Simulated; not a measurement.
# CsGeI3: structure and electronic properties, part 4 of 4

This session takes CsGeI3 and sets out to find the equilibrium cell, see whether it has a gap, which orbitals make up the states near it and how charge is shared and locate the band edges and the effective masses.

DFT r2SCAN, scalar-relativistic, plane waves, PAW. Earlier steps stand in the parts before.

## Step 8: Levels beside the edges

input.yaml reads:

```yaml
crystal:
  lattice:
    - [4.2249410539, 2.4392708548, 3.6131759038]
    - [-4.2249410539, 2.4392708548, 3.6131759038]
    - [0.0, -4.8785417096, 3.6131759037]
  atoms:
    - { symbol: Cs, position: [0.0087957467, 0.0087957467, 0.0087957467] }
    - { symbol: Ge, position: [0.5445266109, 0.5445266109, 0.5445266109] }
    - { symbol: I, position: [0.5060341928, 0.9966392568, 0.5060341928] }
    - { symbol: I, position: [0.5060341928, 0.5060341928, 0.9966392568] }
    - { symbol: I, position: [0.9966392568, 0.5060341928, 0.5060341928] }
basis:
  ecutwfc: 500
kpoints:
  mp_grid: { grid: [6, 6, 6] }
hamiltonian:
  xc: r2scan
scf:
  occupations: { method: gaussian, width: 0.02 }
output:
  forces: false
  stress: false
  eigenvalues: true
  eigenstates:
    kpoints:
      - [0.5, 0.5, 0.5]
      - [0.513448405, 0.486551595, 0.5]
      - [0.486551595, 0.513448405, 0.5]
      - [0.50776444, 0.50776444, 0.484471119]
      - [0.49223556, 0.49223556, 0.515528881]
      - [0.511501096, 0.511501096, 0.511501096]
      - [0.488498904, 0.488498904, 0.488498904]
      - [0.514999747, 0.49598083, 0.489019423]
      - [0.485000253, 0.50401917, 0.510980577]
      - [0.517641961, 0.498623045, 0.508132503]
      - [0.482358039, 0.501376955, 0.491867497]
      - [0.513622791, 0.513622791, 0.497151926]
      - [0.486377209, 0.486377209, 0.502848074]
      - [0.518887403, 0.503358522, 0.497674558]
      - [0.481112597, 0.496641478, 0.502325442]
      - [0.5, 0.5, 0.5]
      - [0.513448405, 0.486551595, 0.5]
      - [0.486551595, 0.513448405, 0.5]
      - [0.50776444, 0.50776444, 0.484471119]
      - [0.49223556, 0.49223556, 0.515528881]
      - [0.511501096, 0.511501096, 0.511501096]
      - [0.488498904, 0.488498904, 0.488498904]
      - [0.514999747, 0.49598083, 0.489019423]
      - [0.485000253, 0.50401917, 0.510980577]
      - [0.517641961, 0.498623045, 0.508132503]
      - [0.482358039, 0.501376955, 0.491867497]
      - [0.513622791, 0.513622791, 0.497151926]
      - [0.486377209, 0.486377209, 0.502848074]
      - [0.518887403, 0.503358522, 0.497674558]
      - [0.481112597, 0.496641478, 0.502325442]
    e_range: [-2.658628, 2.658628]
checkpoint:
  read: start.run
  write: ck
  compress: false
  write_wavefunctions: false
  write_every: 100000
```

The run is started by

```sh
$ dft run input.yaml --threads 1 --pin off --max-ram 2560MiB --backend cpu --events-out ev --progress --plain --runs-dir out
```

Standard output:

```text
Warning: RAYON_NUM_THREADS=1 ignored (pool sized by the plan → 1); use --threads N
Engine: dft, aarch64-unknown-linux-gnu
Pseudopotentials: kind: paw
Pseudopotential: Cs, paw, valence charge 9, recommended cutoff 500 eV (meta_gga), Cs.paw
Pseudopotential: Ge, paw, valence charge 14, recommended cutoff 500 eV (meta_gga), Ge.paw
Pseudopotential: I, paw, valence charge 17, recommended cutoff 500 eV (meta_gga), I.paw
Functional definition: r2SCAN
  parameter k0 = 0.174
  parameter k1 = 0.065
  parameter a1 = 4.9479
  exchange = r2scan_x(k0 = k0, k1 = k1, a1 = a1)
  correlation = r2scan_c
Crystal: 5 atoms, lattice volume = 223.419 Å³
Basis set: ecut = 500 eV, 5653 PW (Γ), exchange–correlation on 180×180×180 points (64 copies of the dense FFT grid, shifted against one another)
Bands: 45, of which v1, the nominal top of the filled ones, is band 37 counted from 1 (36 counted from 0)
Symmetry: 6 space group operations
Space group: R3m (ITA 160), of the structure as read, at distance tolerance 6.1e-5 Å
k-points: 32 of 216 (time reversal used)
Non-local potential: Cs, projectors of the file, l = 0: 3, l = 1: 2, l = 2: 2, l = 3: 2
Non-local potential: Ge, projectors of the file, l = 0: 2, l = 1: 2, l = 2: 3, l = 3: 1
Non-local potential: I, projectors of the file, l = 0: 2, l = 1: 2, l = 2: 2, l = 3: 2
PAW form: soft (Blöchl's): semilocal exchange-correlation on the pseudo side does not see the compensation charge
PAW frozen core: Cs, regenerated for the run's functional (the file was generated under x = pbe(κ = 0.804, μ = 0.2195149727645171), c = pbe(β = 0.06672455060314922))
PAW frozen core: Ge, regenerated for the run's functional (the file was generated under x = pbe(κ = 0.804, μ = 0.2195149727645171), c = pbe(β = 0.06672455060314922))
PAW frozen core: I, regenerated for the run's functional (the file was generated under x = pbe(κ = 0.804, μ = 0.2195149727645171), c = pbe(β = 0.06672455060314922))
PAW one-centre angular grid: Cs, 302 points (default); XC on 160 Gauss nodes
PAW one-centre angular grid: Ge, 590 points (default); XC on 160 Gauss nodes
PAW one-centre angular grid: I, 590 points (default); XC on 160 Gauss nodes
Initial density: read from a saved state, or passed on in memory by an earlier SCF of this step, an earlier step, the calling program or the single point that the run made first
Stability of the state it starts from, as read at its close in the unpolarized treatment: not read negative (Ritz values of 1 − χ₀K, real part plus size of imaginary part, from 0.93 to 1.4, by its mixing steps under the symmetry group of the SCF that read it)
Initial wavefunctions: pseudopotential atomic-orbital guess
Functional: x = r2scan, c = r2scan; τ floored in thin density (d = 2e-4 eV/Å³)
iter 1 solved again at ethr=4.87e-7 eV; its pass at ethr=3.10e-3 eV (dr2=3.60e-4 eV) is discarded
SCF iter   1: F=—  HF=-32577.581632 eV  |F-HF|=—  |Δ(HF+E_count)|=         —  Δρ=3.00e-6  dr2=1.88e-8  dr2_τ=1.29e-9  ethr=4.87e-7  ⟨swp⟩=3.6  Hψ=10682  notcnv=0
eigensolver tolerance schedule: the retry pair's looser diagonalisation over-reported the residual by 19127.83 of it (diagonalisation noise at an unbounded share of the residual, at the tolerance the schedule requests for it); recorded, not acted on — ethr = c·dr2/N_el stays at c = 1.0e-1
preconditioner: auto → Resta (q_TF=auto, 2.269 Å⁻¹)  ε∞=2.8  [insulator: Δε(μ)=1.159 eV  Ē_g=10.417 eV  σ=0.020 eV  W_gap=1.00  n_scr=32 (ndim 8)  ℏωp=14.1 eV  f_vac=0.118  D(μ)=0.00/eV (n_scr^D=0)  ε∞_Penn≈2.8]
SCF iter   2: F=—  HF=-32577.581602 eV  |F-HF|=—  |Δ(HF+E_count)|=   2.94e-5  Δρ=1.89e-6  dr2=8.05e-9  dr2_τ=5.46e-10  ethr=2.55e-11  ⟨swp⟩=7.8  Hψ=5859  notcnv=0
SCF iter   3: F=-32577.581602 eV  HF=-32577.581602 eV  |F-HF|=2.51e-10  |Δ(HF+E_count)|=   1.07e-8  Δρ=5.35e-7  dr2=1.19e-9  dr2_τ=6.58e-11  ethr=1.09e-11  ⟨swp⟩=1.0  Hψ=3552  notcnv=0
SCF 1 converged in 3 iterations: F = -32577.581602 eV  dr2 = 1.19e-9
NSCF: frozen V_eff on 30 k-points
SCF converged after 3 iterations
Free energy (F): -32577.581602 eV
Harris-Foulkes:  -32577.581602 eV  (|F-HF|=2.51e-10)
Internal energy: -32577.581602 eV  (E = F + TS)
E sigma→0 (E₀):  -32577.581602 eV
Fermi energy:    5.165884 eV
--- Per-component energies (eV) ---
  E_band       = -1515.992664
  E_kinetic    = 815.474468
  E_local      = -10288.371977  (includes V_loc(G=0)·N_el)
  E_nonlocal   = 171.766004
  E_hartree    = 4994.786235
  E_xc         = -593.271945
  E_vxc        = -623.447060  (∫ρ·V_xc dr)
  E_paw        = -21637.324082  (= ΣΔE_a)
  E_vpaw       = -1616.449583  (= ΣTr[D̂ρ^β])
  E_aug_tail   = -0.000077  (compensation charges beyond the density's cutoff)
  E_vtau       = 35.463367  (kinetic-family band-sum trace: ∫τ·v_τ [+ j·A + Jᵃ·Aᵃ] dr)
  E_ewald      = -6039.823501
  E_core_change = -0.816728  (= ΣΔE_core)
  E_smearing   = -0.000000  (= −TS)
  E_closure    = 0.000000  (closes the sum)
  Σ components = -32577.581602   (vs F -32577.581602, Δ=0.00e0)
--- Band table (eV; the first three rows and the last of 32) ---
  k-point 0: bands = ["-41.1084", "-41.1078", "-41.1078", "-41.0624", "-41.0620", "-41.0620", "-41.0612", "-41.0612", "-41.0607", "-40.9405", "-40.9405", "-40.9405", "-40.9394", "-40.9394", "-40.9390", "-20.8872", "-20.8872", "-20.8681", "-20.8681", "-20.8592", "-17.6517", "-8.8604", "-7.8928", "-7.8928", "-4.1060", "-4.1041", "-4.1041", "-2.6563", "0.2488", "0.2488", "0.7137", "2.6160", "2.6160", "2.8037", "2.9285", "2.9285", "2.9426", "8.0077", "8.2726", "8.5873", "8.5873", "8.8637", "8.8637", "10.0464", "10.0464"]
  k-point 1: bands = ["-41.1084", "-41.1078", "-41.1078", "-41.0624", "-41.0620", "-41.0619", "-41.0612", "-41.0612", "-41.0607", "-40.9405", "-40.9405", "-40.9405", "-40.9394", "-40.9394", "-40.9390", "-20.8872", "-20.8872", "-20.8681", "-20.8681", "-20.8592", "-17.6515", "-8.8209", "-7.9411", "-7.8917", "-4.1040", "-4.1014", "-4.0958", "-2.7943", "0.2710", "0.2782", "1.0637", "2.5576", "2.5772", "2.7431", "2.7982", "2.8887", "2.9581", "8.2380", "8.3602", "8.6934", "8.8325", "8.8720", "9.1127", "9.6790", "10.0901"]
  k-point 2: bands = ["-41.1083", "-41.1079", "-41.1078", "-41.0623", "-41.0619", "-41.0618", "-41.0613", "-41.0612", "-41.0608", "-40.9405", "-40.9405", "-40.9405", "-40.9394", "-40.9393", "-40.9391", "-20.8872", "-20.8872", "-20.8681", "-20.8681", "-20.8592", "-17.6512", "-8.7253", "-8.0542", "-7.8897", "-4.0988", "-4.0959", "-4.0837", "-3.0180", "0.3395", "0.3417", "1.6615", "2.4329", "2.4786", "2.6140", "2.6652", "2.8330", "3.0820", "7.3305", "8.7360", "9.0736", "9.2910", "9.3911", "9.5823", "9.8367", "10.3287"]
  k-point 31: bands = ["-41.1082", "-41.1079", "-41.1079", "-41.0621", "-41.0619", "-41.0619", "-41.0613", "-41.0613", "-41.0609", "-40.9406", "-40.9404", "-40.9404", "-40.9393", "-40.9393", "-40.9392", "-20.8871", "-20.8871", "-20.8681", "-20.8681", "-20.8592", "-17.6498", "-8.3593", "-8.0954", "-8.0954", "-4.2470", "-4.1353", "-4.1314", "-4.1314", "1.4365", "1.5736", "1.5736", "2.2250", "2.2250", "3.3697", "3.3753", "3.3753", "4.5866", "5.7452", "6.1438", "6.1438", "8.7616", "9.6998", "9.7320", "9.7320", "10.9499"]
```

It took 97 s on 1 thread of Arm Neoverse V2, shared host; peak memory 0.83 GiB.

The search puts the valence top at k = (0.500, 0.500, 0.500) and the conduction bottom at (0.500, 0.500, 0.500), 1.16 eV apart.

Curvature masses (electron masses; step 0.02 1/Å; n/a where the band is flat or the point is no extremum):

| carrier | band | x | y | z | [110] | [101] | [011] | [111] |
| --- | --- | --- | --- | --- | --- | --- | --- | --- |
| hole | 37 | 0.22 | 0.22 | 0.13 | 0.22 | 0.16 | 0.16 | 0.18 |
| electron | 38 | 0.56 | 0.56 | 0.12 | 0.56 | 0.21 | 0.21 | 0.27 |

Spin-orbit coupling is left out. With atoms this heavy it splits and remixes the bands at the edges, so these masses, of holes above all, would change.

## Step 9: Summary of results

The summary covers parts 1 to 4. Changes of volume or cell count from the first structure of part 1.

| quantity | value |
| --- | --- |
| relaxed cell (conventional) | a = 8.450 Å, b = 8.450 Å, c = 10.840 Å, α = 90.00°, β = 90.00°, γ = 120.00° |
| space group (0.01 Å) | R3m (No. 160) |
| volume | 44.68 Å³/atom |
| formation energy (elements from runs with the same settings, not shown) | -0.94 eV/atom |
| gap | 1.16 eV, direct on the path |
| Bader charges | Cs +0.87, Ge +0.71, I -0.53 e |
| gap over the zone | 1.16 eV, direct |
| valence top, conduction bottom (fractional k) | (0.500, 0.500, 0.500), (0.500, 0.500, 0.500) |
| hole masses | 0.13 to 0.22 m0 along the directions sampled |
| electron masses | 0.12 to 0.56 m0 along the directions sampled |
| step 5, run with occupations.method tetrahedron, accuracy low, width left out (against step 4) | 0.0 meV/atom |

Relaxation raised the volume by 4.4 %. The gap is 1.16 eV, with the valence top at T and the conduction bottom at T on the path. Of the projected weight, the top eV of the valence band is I 5p (62 %) and Ge 4s (22 %), and the lowest eV of the conduction band Ge 4p (71 %). By Bader's charges (0.9 e at most) the bonding is polar. Electron masses come out at 0.12 to 0.56 and hole masses at 0.13 to 0.22 m0. These cover the sampled directions only. Spin-orbit coupling is left out, which matters for the bands of I.
